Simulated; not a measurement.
The system is Gd2CCl2.

```
Gd Cl C
1.0
     3.76330    0.00000    0.00000
    -1.88165    3.25911    0.00000
     0.00000    0.00000    9.45930
Gd Cl C
2 2 1
Direct
  0.66667 0.33333 0.64525
  0.33333 0.66667 0.35475
  0.66667 0.33333 0.16570
  0.33333 0.66667 0.83430
  0.00000 0.00000 0.50000
```

| Item | Value |
| --- | --- |
| Program | unnamed code |
| Task | relaxation of cell and atoms |
| Functional | PBEsol |
| Potentials or basis | built-in PAW |
| Cutoff | 420 eV (not typed: the program's choice for these potentials) |
| k mesh | 8 × 8 × 3 |
| Occupations | fermi-dirac, width 0.05 eV |
| Spin | collinear spin, ferromagnetic start |
| Starting moments | [7.0, 7.0, 0.0, 0.0, 0.0] μB |
| Hubbard terms | Gd f U = 4 eV |

At the start: volume 23.20 Å³/atom.

Q: Where does the relaxation end?

A: It ends after 9 steps and the volume is 23.16 Å³/atom (-0.2 %); space group P-3m1 (No. 164, to 0.05 Å); moment 14.00 μB per cell.

The path:
| step | energy change (eV) | largest force (eV/Å) | volume (Å³) |
| --- | --- | --- | --- |
| 1 | 0.0000 | 0.4350 | 116.02 |
| 2 | -0.0430 | 0.1722 | 112.80 |
| 3 | -0.0468 | 0.0565 | 114.49 |
| 4 | -0.0473 | 0.0014 | 114.59 |
| 5 | -0.0473 | 0.0134 | 114.93 |
| 6 | -0.0473 | 0.0112 | 115.54 |
| 7 | -0.0472 | 0.0026 | 115.79 |
| 8 | -0.0473 | 0.0027 | 115.79 |
| 9 | -0.0473 | 0.0027 | 115.79 |

Final structure:
```
Gd Cl C
1.0
     3.72509    0.00000    0.00000
    -1.86254    3.22602    0.00000
     0.00000    0.00000    9.63543
Gd Cl C
2 2 1
Direct
  0.66667 0.33333 0.64165
  0.33333 0.66667 0.35835
  0.66667 0.33333 0.17810
  0.33333 0.66667 0.82190
  0.00000 0.00000 0.50000
```

Caveat: the magnetic or orbital state may not be the lowest; the plane-wave basis is chosen anew once the cell has moved, so the energies of steps on either side of that aren't comparable; this functional lacks dispersion, which binds the layers, so the pressure and a relaxed spacing across them are unreliable; the PAW data sets come from PBE, with cores solved anew for the run's functional, which leaves a small shift of forces and pressure.

Cost: the PBEsol+U cell relaxation behind this (5 atoms in its input) took 2.1 min on 2 threads of AMD EPYC 7R43 (Zen 3), with a peak memory of 0.63 GiB. Launch command: `dft run input.yaml --threads 2 --pin off --max-ram 5632MiB --backend cpu --events-out ev --progress --plain --runs-dir out`. The host was shared with other jobs. The program was a development build.
